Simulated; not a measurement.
# Molecular dynamics of K4Cu3F12

input.yaml

```yaml
crystal:
  lattice:
    - [5.919004, 0.0, 0.0]
    - [0.0, 5.919004, 0.0]
    - [0.0, 0.0, 7.931328]
  atoms:
    - { symbol: K, position: [0.0, 0.0, 0.25] }
    - { symbol: K, position: [0.0, 0.0, 0.75] }
    - { symbol: Cu, position: [0.0, 0.5, 0.0] }
    - { symbol: Cu, position: [0.5, 0.0, 0.0] }
    - { symbol: F, position: [0.0, 0.5, 0.25] }
    - { symbol: F, position: [0.5, 0.0, 0.25] }
    - { symbol: F, position: [0.223, 0.723, 0.0] }
    - { symbol: F, position: [0.277, 0.223, 0.0] }
    - { symbol: F, position: [0.277, 0.777, 0.5] }
    - { symbol: F, position: [0.223, 0.277, 0.5] }
    - { symbol: K, position: [0.5, 0.5, 0.75] }
    - { symbol: K, position: [0.5, 0.5, 0.25] }
    - { symbol: Cu, position: [0.0, 0.5, 0.5] }
    - { symbol: F, position: [0.5, 0.0, 0.75] }
    - { symbol: F, position: [0.0, 0.5, 0.75] }
    - { symbol: F, position: [0.723, 0.223, 0.5] }
    - { symbol: F, position: [0.777, 0.723, 0.5] }
    - { symbol: F, position: [0.777, 0.277, 0.0] }
    - { symbol: F, position: [0.723, 0.777, 0.0] }
basis:
  ecutwfc: 420.0
kpoints:
  mp_grid: { grid: [2, 2, 2] }
hamiltonian:
  xc: pbe
scf:
  occupations: { method: fermi_dirac, width: 0.05 }
  lower_state_search: "off"
md:
  timestep: 2
  n_steps: 110
  ensemble: nvt_langevin
  temperature: 500.0
  initial_velocities: maxwell_boltzmann
  seed: 323124
  friction: 0.05
```

Command:

```bash
$ dft run input.yaml --threads 2 --pin off --max-ram 5120MiB --backend cpu --events-out ev --progress --plain --runs-dir out
```

It starts from an unrelaxed structure (largest force component 2.06 eV/Å).

Output, in part (one step line in 2):

```
md step     0: t =     0.00 fs  T =   473.7 K  F+E_penalty+E_count = -35731.46352719 eV  E_kin = 1.163340 eV  (15 SCF iters)
md step     2: t =     4.00 fs  T =   413.9 K  F+E_penalty+E_count = -35731.47453548 eV  E_kin = 1.016605 eV  (13 SCF iters)
md step     4: t =     8.00 fs  T =   380.8 K  F+E_penalty+E_count = -35731.54770672 eV  E_kin = 0.935318 eV  (13 SCF iters)
md step     6: t =    12.00 fs  T =   514.1 K  F+E_penalty+E_count = -35731.65165772 eV  E_kin = 1.262590 eV  (10 SCF iters)
md step     8: t =    16.00 fs  T =   647.8 K  F+E_penalty+E_count = -35731.76965836 eV  E_kin = 1.590968 eV  (11 SCF iters)
md step    10: t =    20.00 fs  T =   578.8 K  F+E_penalty+E_count = -35731.87972370 eV  E_kin = 1.421561 eV  (15 SCF iters)
md step    12: t =    24.00 fs  T =   790.0 K  F+E_penalty+E_count = -35731.96718098 eV  E_kin = 1.940132 eV  (11 SCF iters)
md step    14: t =    28.00 fs  T =   767.8 K  F+E_penalty+E_count = -35731.93640730 eV  E_kin = 1.885682 eV  (11 SCF iters)
md step    16: t =    32.00 fs  T =   487.1 K  F+E_penalty+E_count = -35731.87494741 eV  E_kin = 1.196189 eV  (12 SCF iters)
md step    18: t =    36.00 fs  T =   455.9 K  F+E_penalty+E_count = -35731.89408253 eV  E_kin = 1.119645 eV  (12 SCF iters)
md step    20: t =    40.00 fs  T =   416.2 K  F+E_penalty+E_count = -35732.00615444 eV  E_kin = 1.022087 eV  (13 SCF iters)
md step    22: t =    44.00 fs  T =   444.5 K  F+E_penalty+E_count = -35732.18783967 eV  E_kin = 1.091720 eV  (12 SCF iters)
md step    24: t =    48.00 fs  T =   522.0 K  F+E_penalty+E_count = -35732.32239863 eV  E_kin = 1.282101 eV  (11 SCF iters)
md step    26: t =    52.00 fs  T =   699.8 K  F+E_penalty+E_count = -35732.44739118 eV  E_kin = 1.718583 eV  (12 SCF iters)
md step    28: t =    56.00 fs  T =   699.1 K  F+E_penalty+E_count = -35732.48471673 eV  E_kin = 1.716907 eV  (13 SCF iters)
md step    30: t =    60.00 fs  T =   761.2 K  F+E_penalty+E_count = -35732.47278365 eV  E_kin = 1.869391 eV  (14 SCF iters)
md step    32: t =    64.00 fs  T =   616.8 K  F+E_penalty+E_count = -35732.37522152 eV  E_kin = 1.514761 eV  (12 SCF iters)
md step    34: t =    68.00 fs  T =   680.5 K  F+E_penalty+E_count = -35732.34647046 eV  E_kin = 1.671331 eV  (13 SCF iters)
md step    36: t =    72.00 fs  T =   616.4 K  F+E_penalty+E_count = -35732.40577797 eV  E_kin = 1.513924 eV  (12 SCF iters)
md step    38: t =    76.00 fs  T =   613.7 K  F+E_penalty+E_count = -35732.48821527 eV  E_kin = 1.507243 eV  (13 SCF iters)
md step    40: t =    80.00 fs  T =   520.0 K  F+E_penalty+E_count = -35732.50484749 eV  E_kin = 1.277052 eV  (17 SCF iters)
md step    42: t =    84.00 fs  T =   629.1 K  F+E_penalty+E_count = -35732.49707283 eV  E_kin = 1.545047 eV  (15 SCF iters)
md step    44: t =    88.00 fs  T =   497.4 K  F+E_penalty+E_count = -35732.51511540 eV  E_kin = 1.221555 eV  (11 SCF iters)
md step    46: t =    92.00 fs  T =   471.5 K  F+E_penalty+E_count = -35732.60329361 eV  E_kin = 1.158050 eV  (11 SCF iters)
md step    48: t =    96.00 fs  T =   533.0 K  F+E_penalty+E_count = -35732.63906397 eV  E_kin = 1.308943 eV  (12 SCF iters)
md step    50: t =   100.00 fs  T =   415.5 K  F+E_penalty+E_count = -35732.61407892 eV  E_kin = 1.020487 eV  (14 SCF iters)
md step    52: t =   104.00 fs  T =   404.6 K  F+E_penalty+E_count = -35732.58017454 eV  E_kin = 0.993660 eV  (12 SCF iters)
md step    54: t =   108.00 fs  T =   456.0 K  F+E_penalty+E_count = -35732.56333188 eV  E_kin = 1.120019 eV  (12 SCF iters)
md step    56: t =   112.00 fs  T =   461.4 K  F+E_penalty+E_count = -35732.54565681 eV  E_kin = 1.133180 eV  (12 SCF iters)
md step    58: t =   116.00 fs  T =   503.3 K  F+E_penalty+E_count = -35732.50710439 eV  E_kin = 1.235968 eV  (12 SCF iters)
md step    60: t =   120.00 fs  T =   336.4 K  F+E_penalty+E_count = -35732.41732317 eV  E_kin = 0.826110 eV  (15 SCF iters)
md step    62: t =   124.00 fs  T =   311.1 K  F+E_penalty+E_count = -35732.36023312 eV  E_kin = 0.763972 eV  (12 SCF iters)
md step    64: t =   128.00 fs  T =   345.4 K  F+E_penalty+E_count = -35732.35021664 eV  E_kin = 0.848182 eV  (13 SCF iters)
md step    66: t =   132.00 fs  T =   352.9 K  F+E_penalty+E_count = -35732.38340055 eV  E_kin = 0.866594 eV  (11 SCF iters)
md step    68: t =   136.00 fs  T =   387.5 K  F+E_penalty+E_count = -35732.42867501 eV  E_kin = 0.951664 eV  (12 SCF iters)
md step    70: t =   140.00 fs  T =   525.0 K  F+E_penalty+E_count = -35732.50257446 eV  E_kin = 1.289429 eV  (14 SCF iters)
md step    72: t =   144.00 fs  T =   513.1 K  F+E_penalty+E_count = -35732.56693584 eV  E_kin = 1.260221 eV  (9 SCF iters)
md step    74: t =   148.00 fs  T =   559.1 K  F+E_penalty+E_count = -35732.61164194 eV  E_kin = 1.373221 eV  (13 SCF iters)
md step    76: t =   152.00 fs  T =   453.7 K  F+E_penalty+E_count = -35732.62948196 eV  E_kin = 1.114216 eV  (14 SCF iters)
md step    78: t =   156.00 fs  T =   493.6 K  F+E_penalty+E_count = -35732.62992217 eV  E_kin = 1.212243 eV  (12 SCF iters)
md step    80: t =   160.00 fs  T =   500.3 K  F+E_penalty+E_count = -35732.61821029 eV  E_kin = 1.228709 eV  (15 SCF iters)
md step    82: t =   164.00 fs  T =   573.0 K  F+E_penalty+E_count = -35732.61681544 eV  E_kin = 1.407342 eV  (12 SCF iters)
md step    84: t =   168.00 fs  T =   582.4 K  F+E_penalty+E_count = -35732.63049180 eV  E_kin = 1.430302 eV  (13 SCF iters)
md step    86: t =   172.00 fs  T =   525.8 K  F+E_penalty+E_count = -35732.65761947 eV  E_kin = 1.291224 eV  (12 SCF iters)
md step    88: t =   176.00 fs  T =   583.1 K  F+E_penalty+E_count = -35732.69990281 eV  E_kin = 1.432126 eV  (12 SCF iters)
md step    90: t =   180.00 fs  T =   436.4 K  F+E_penalty+E_count = -35732.72353841 eV  E_kin = 1.071684 eV  (15 SCF iters)
md step    92: t =   184.00 fs  T =   480.2 K  F+E_penalty+E_count = -35732.72622184 eV  E_kin = 1.179257 eV  (11 SCF iters)
md step    94: t =   188.00 fs  T =   452.9 K  F+E_penalty+E_count = -35732.69647516 eV  E_kin = 1.112403 eV  (13 SCF iters)
md step    96: t =   192.00 fs  T =   438.8 K  F+E_penalty+E_count = -35732.63600728 eV  E_kin = 1.077777 eV  (15 SCF iters)
md step    98: t =   196.00 fs  T =   403.4 K  F+E_penalty+E_count = -35732.54552463 eV  E_kin = 0.990698 eV  (12 SCF iters)
md step   100: t =   200.00 fs  T =   409.4 K  F+E_penalty+E_count = -35732.52101142 eV  E_kin = 1.005511 eV  (15 SCF iters)
md step   102: t =   204.00 fs  T =   418.8 K  F+E_penalty+E_count = -35732.53927500 eV  E_kin = 1.028656 eV  (12 SCF iters)
md step   104: t =   208.00 fs  T =   490.3 K  F+E_penalty+E_count = -35732.60488495 eV  E_kin = 1.204086 eV  (11 SCF iters)
md step   106: t =   212.00 fs  T =   578.5 K  F+E_penalty+E_count = -35732.62382540 eV  E_kin = 1.420812 eV  (12 SCF iters)
md step   108: t =   216.00 fs  T =   525.0 K  F+E_penalty+E_count = -35732.54138107 eV  E_kin = 1.289467 eV  (12 SCF iters)
md step   110: t =   220.00 fs  T =   606.8 K  F+E_penalty+E_count = -35732.47395466 eV  E_kin = 1.490307 eV  (15 SCF iters)
```

All steps were run. A run of 0.22 ps of so small a system gives no equilibrium averages. Limits of this set-up: coarse k mesh, odd electron count without spin.

Mean squared displacements from the first frame to the last, about the centre of mass: K 0.02 Å², Cu 0.02 Å², F 0.11 Å².

Last frame:

```xyz
19
Lattice="5.9190 0.0000 0.0000 0.0000 5.9190 0.0000 0.0000 0.0000 7.9313" Properties=species:S:1:pos:R:3
K -0.047 -0.114 1.963
K 0.068 -0.020 5.975
Cu -0.298 2.989 0.010
Cu 2.897 -0.008 0.030
F -0.101 2.826 1.920
F 2.845 -0.091 1.879
F 1.172 4.073 0.043
F 1.556 1.279 -0.005
F 0.994 4.470 3.939
F 1.374 2.021 4.143
K 2.892 2.855 5.954
K 2.831 2.979 2.087
Cu -0.050 3.052 3.900
F 2.796 -0.225 6.113
F -0.192 2.914 6.213
F 4.765 1.526 4.109
F 4.503 4.145 3.960
F 4.260 1.597 0.131
F 4.144 4.358 -0.006
```

Time of the run: 24 min on 2 threads of Arm Neoverse N1 (shared host), peak memory 0.83 GiB.
